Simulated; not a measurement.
**ScHg: response to strain**

Aim: deform ScHg (equal xy, yz and zx engineering shear strains of +1 %) and compute stress, forces and field gradients with LAPW, PAW and all-electron datasets made for the crystal.

Method: DFT PBEsol, scalar-relativistic.

**1. The starting structure**

The structure is cubic, space group Pm-3m (No. 221). Conventional cell: a = 3.480 Å, b = 3.480 Å, c = 3.480 Å, α = 90.00°, β = 90.00°, γ = 90.00°. Sc (site symmetry m-3m) is surrounded by 8 Hg at 3.01 Å. Hg (site symmetry m-3m) is surrounded by 8 Sc at 3.01 Å.

As a file:

```cif
data_structure
_symmetry_space_group_name_H-M 'P 1'
_symmetry_Int_Tables_number 1
_cell_length_a 3.4800
_cell_length_b 3.4800
_cell_length_c 3.4800
_cell_angle_alpha 90.000
_cell_angle_beta 90.000
_cell_angle_gamma 90.000
_cell_volume 42.14
loop_
_atom_site_label
_atom_site_type_symbol
_atom_site_fract_x
_atom_site_fract_y
_atom_site_fract_z
_atom_site_occupancy
Sc1 Sc 0.50000 0.50000 0.50000 1
Hg1 Hg 0.00000 0.00000 0.00000 1
```

Atoms are numbered in the order of the input: Sc1, Hg2.

**2. The deformed structure**

Space group Pm-3m before, R-3m after.

**3. Full-potential LAPW**

The input, input.yaml:

```yaml
crystal:
  lattice:
    - [3.48, 0.0174, 0.0174]
    - [0.0174, 3.48, 0.0174]
    - [0.0174, 0.0174, 3.48]
  atoms:
    - { symbol: Sc, position: [0.5, 0.5, 0.5] }
    - { symbol: Hg, position: [0.0, 0.0, 0.0] }
kpoints:
  mp_grid: { grid: [12, 12, 12] }
  band_path:
    path:
      - [0.0, 0.0, 0.0]
      - [0.5, 0.5, 0.5]
      - [0.5098274679, 0.4901725321, 0.5]
      - [0.5, -0.4901725321, 0.4901725321]
      - [0.5, 0.0, 0.0]
      - [0.0, 0.0, 0.0]
      - [0.4950862661, -0.4950862661, 0.0]
      - [0.5049137339, 0.0, 0.4950862661]
      - [0.5, 0.0, 0.5]
    npoints: 5
scf:
  occupations: { method: fermi_dirac, width: 0.08 }
hamiltonian:
  xc: pbesol
  pseudopotentials: { kind: all_electron, lapw: { basis_error: 0.0005 } }
output:
  forces: true
  stress: true
  eigenvalues: true
```

Started as:

```console
$ dft run input.yaml --threads 1 --pin off --max-ram 3072MiB --backend cpu --events-out ev --progress --plain --runs-dir out
```

Standard output (excerpt; [...] marks lines left out):

```text
LAPW: plane waves up to 7.698 Å⁻¹, error target 5.0e-4 eV per atom; small_component_spin mean_spin; Sc in spheres of 1.453 Å, 11 of its electrons in bands, Dirac shells []; Hg in spheres of 1.551 Å, 34 of its electrons in bands, Dirac shells []
[...]
Pseudopotentials: kind: all_electron
Pseudopotential: Sc, LAPW, valence charge 11, Koelling and Harmon's equation, gaussian nucleus
Pseudopotential: Hg, LAPW, valence charge 34, Koelling and Harmon's equation, gaussian nucleus
Functional definition: PBEsol
[...]
Crystal: 2 atoms, lattice volume = 42.141 Å³
Basis set: ecut = 225.78325458163835 eV, 335 PW (Γ), exchange–correlation at level 2
Bands: 27, of which v1, the nominal top of the filled ones, is band 23 counted from 1 (22 counted from 0)
Symmetry: 12 space group operations
Space group: R-3m (ITA 166), of the structure as read, at distance tolerance 3.5e-5 Å
k-points: 189 of 1728
[...]
SCF iter   1: F=—  HF=-554457.147212 eV  |F-HF|=—  |Δ(HF+E_count)|=         —  Δρ=1.93e-2  dr2=1.83e-1  ethr=4.05e-4  ⟨swp⟩=2.6  Hψ=32803  notcnv=0
[...]
the basis was enlarged: its passes take 261.6 KiB over the memory plan, 1 of 1 planned eigensolver slots
[...]
SCF iter   9: F=-554456.660758 eV  HF=-554456.660758 eV  |F-HF|=4.25e-8  |Δ(HF+E_count)|=   1.59e-8  Δρ=9.35e-6  dr2=7.84e-8  ethr=2.51e-9  ⟨swp⟩=2.0  Hψ=15555  notcnv=0
[...]
NSCF: frozen V_eff on 41 k-points
SCF converged after 9 iterations
Free energy (F): -554456.660758 eV
[...]
E sigma→0 (E₀):  -554456.637855 eV
Entropy (-TS):   -0.045806 eV (-22.903 meV/atom)
Fermi energy:    16.394853 eV
[...]
--- Forces (eV/Å), atoms counted from 1 ---
  atom   1  Sc     0.00000000     0.00000000     0.00000000
  atom   2  Hg     0.00000000     0.00000000    -0.00000000
[...]
--- Stress (GPa, compression-positive) ---
       -0.899428      -0.498865      -0.498865
       -0.498865      -0.899428      -0.498865
       -0.498865      -0.498865      -0.899428
  P = ⅓ Tr σ = -0.8994 GPa (-8.994 kbar)
--- Band table (eV; the first three rows and the last of 189) ---
  k-point 0: bands = ["-99.1514", "-77.1758", "-77.1638", "-77.1614", "-77.1614", "-77.1515", "-77.1513", "-77.1513", "-47.5075", "-47.5075", "-47.4992", "-33.4643", "-12.1230", "-12.1230", "-12.1196", "7.7785", "8.3979", "8.3979", "9.2340", "9.2340", "9.2728", "16.7333", "16.7333", [...]
[...]
```

It took 57 s on 1 thread of Arm Neoverse V2, shared host; peak memory 0.69 GiB.

This run gives: pressure -0.90 GPa; no gap.

**4. PAW with frozen cores**

The input, input.yaml:

```yaml
crystal:
  lattice:
    - [3.48, 0.0174, 0.0174]
    - [0.0174, 3.48, 0.0174]
    - [0.0174, 0.0174, 3.48]
  atoms:
    - { symbol: Sc, position: [0.5, 0.5, 0.5] }
    - { symbol: Hg, position: [0.0, 0.0, 0.0] }
kpoints:
  mp_grid: { grid: [12, 12, 12] }
scf:
  occupations: { method: fermi_dirac, width: 0.08 }
hamiltonian:
  xc: pbesol
  pseudopotentials: { kind: paw }
output:
  forces: true
  stress: true
  eigenvalues: true
  efg: { contact_densities: true }
```

Started as:

```console
$ dft run input.yaml --threads 1 --pin off --max-ram 3072MiB --backend cpu --events-out ev --progress --plain --runs-dir out
```

Standard output (excerpt; [...] marks lines left out):

```text
Hg: output.efg is read without spin–orbit coupling, which moves field gradients at and beside such atoms by some per cent and up to a factor of two; PAW files take it under magnetization.noncollinear and magnetization.spin_orbit
[...]
Pseudopotentials: kind: paw
Pseudopotential: Sc, paw, valence charge 11, recommended cutoff 420 eV (normal)
Pseudopotential: Hg, paw, valence charge 20, recommended cutoff 420 eV (normal)
[... 1 set-up line as earlier in the session ...]
[...]
Crystal: 2 atoms, lattice volume = 42.141 Å³
Basis set: ecut = 420 eV, 817 PW (Γ), exchange–correlation on 48×48×48 points (8 copies of the dense FFT grid, shifted against one another)
Bands: 20, of which v1, the nominal top of the filled ones, is band 16 counted from 1 (15 counted from 0)
[... 2 set-up lines as earlier in the session ...]
k-points: 189 of 1728
[...]
  atom   2  Hg    -0.00000000    -0.00000000    -0.00000000
[...]
--- Stress (GPa, compression-positive) ---
       -0.907940      -0.498937      -0.498937
       -0.498937      -0.907940      -0.498937
       -0.498937      -0.498937      -0.907940
  P = ⅓ Tr σ = -0.9079 GPa (-9.079 kbar)
--- PAW observables at the nuclei: V_zz in 10²¹ V/m², potentials from the cell's mean, atoms counted from 1 ---
  atom   1  Sc V_zz =    +0.207953   η = 0.0000   by run symmetry: allowed
            electrostatic potential = -2374.356837 V   contact ρ = 48427.171363 e/Å³
  atom   2  Hg V_zz =    +0.240664   η = 0.0000   by run symmetry: allowed
            electrostatic potential = -16793.632767 V   contact ρ = 14111833.243332 e/Å³
--- Band table (eV; the first three rows and the last of 189) ---
  k-point 0: bands = ["-101.0939", "-49.4468", "-49.4468", "-49.4378", "-35.3976", "-14.0583", "-14.0583", "-14.0548", "5.8428", "6.4630", "6.4630", "7.2981", "7.2981", "7.3372", "14.7985", "14.7985", "16.9436", "16.9619", "16.9619", "19.3613"]
[...]
```

It took 9.5 s on 1 thread of Arm Neoverse V2, shared host; peak memory 0.46 GiB.

In short: pressure -0.91 GPa; no gap; Vzz Sc1 0.21 (η = 0.00), Hg2 0.24 (η = 0.00) (10²¹ V/m²).

**5. All-electron PAW on datasets made for the crystal**

input.yaml, as its differences from that of step 4:

```diff
@@ -14,3 +14,3 @@
   xc: pbesol
-  pseudopotentials: { kind: paw }
+  pseudopotentials: { kind: all_electron, datasets: crystal }
 output:
```

Started as:

```console
$ dft run input.yaml --threads 1 --pin off --max-ram 3072MiB --backend cpu --events-out ev --progress --plain --runs-dir out
```

Standard output (excerpt; [...] marks lines left out):

```text
[...]
band count auto-derived: 21 (N_el = 31.0; filled up to band 16; 20 by the electrons, moments and atoms)
Hg: output.efg is read without spin–orbit coupling, which moves field gradients at and beside such atoms by some per cent and up to a factor of two; PAW files take it under magnetization.noncollinear and magnetization.spin_orbit
[...]
[... 1 set-up line as earlier in the session ...]
Pseudopotential: Sc, paw, valence charge 11, recommended cutoff 260 eV (normal), Koelling and Harmon's equation, gaussian nucleus
Pseudopotential: Hg, paw, valence charge 20, recommended cutoff 260 eV (normal), Koelling and Harmon's equation, gaussian nucleus
[... 1 set-up line as earlier in the session ...]
[...]
Crystal: 2 atoms, lattice volume = 42.141 Å³
Basis set: ecut = 260 eV, 401 PW (Γ), exchange–correlation on 40×40×40 points (8 copies of the dense FFT grid, shifted against one another)
[...]
  atom   1  Sc    -0.00000000    -0.00000000    -0.00000000
  atom   2  Hg    -0.00000000     0.00000000    -0.00000000
[...]
--- Stress (GPa, compression-positive) ---
       -0.897941      -0.499004      -0.499004
       -0.499004      -0.897941      -0.499004
       -0.499004      -0.499004      -0.897941
  P = ⅓ Tr σ = -0.8979 GPa (-8.979 kbar)
--- PAW observables at the nuclei: V_zz in 10²¹ V/m², potentials from the cell's mean, atoms counted from 1 ---
  atom   1  Sc V_zz =    +0.222548   η = 0.0000   by run symmetry: allowed
            electrostatic potential = -2372.951156 V   contact ρ = 48472.533734 e/Å³
  atom   2  Hg V_zz =    +0.232275   η = 0.0000   by run symmetry: allowed
            electrostatic potential = -16790.573544 V   contact ρ = 14102859.202902 e/Å³
--- Band table (eV; the first three rows and the last of 189) ---
  k-point 0: bands = ["-99.1511", "-47.5072", "-47.5072", "-47.4990", "-33.4639", "-12.1226", "-12.1226", "-12.1192", "7.7784", "8.3979", "8.3979", "9.2343", "9.2343", "9.2730", "16.7335", "16.7335", "18.8782", "18.8965", "18.8965"]
[...]
```

Wall time 26 s (1 thread of Arm Neoverse V2, shared host); peak memory 0.69 GiB.

Result: pressure -0.90 GPa; no gap; Vzz Sc1 0.22 (η = 0.00), Hg2 0.23 (η = 0.00) (10²¹ V/m²).

**6. Side by side**

Stress (GPa, compression positive):

```csv
method,xx,yy,zz,yz,xz,xy
LAPW,-0.90,-0.90,-0.90,-0.50,-0.50,-0.50
PAW,-0.91,-0.91,-0.91,-0.50,-0.50,-0.50
crystal datasets,-0.90,-0.90,-0.90,-0.50,-0.50,-0.50
```

| method | pressure (GPa) | Vzz Sc1 (10²¹ V/m²) | Vzz Hg2 (10²¹ V/m²) | SCF cycles, all passes |
| --- | --- | --- | --- | --- |
| LAPW | -0.90 | – | – | 9 |
| PAW | -0.91 | 0.21 | 0.24 | 6 |
| crystal datasets | -0.90 | 0.22 | 0.23 | 9 |

**7. Outcome**

| quantity | value |
| --- | --- |
| pressure | LAPW -0.90, PAW -0.91, crystal datasets -0.90 GPa |
| largest shear or deviatoric stress (LAPW) | 0.50 GPa |

What this shows: The largest part of the stress beyond the pressure is 0.50 GPa in size; the atoms are carried along and not relaxed. No run of the undeformed cell stands beside it, so the pressure holds what the given cell had before the change. PAW: stress within 0.01 GPa of LAPW. Crystal datasets: stress within 0.01 GPa of LAPW. Spin-orbit coupling is left out, though the cell holds Hg; in elements this heavy it can shift bands and gaps by tenths of an eV.
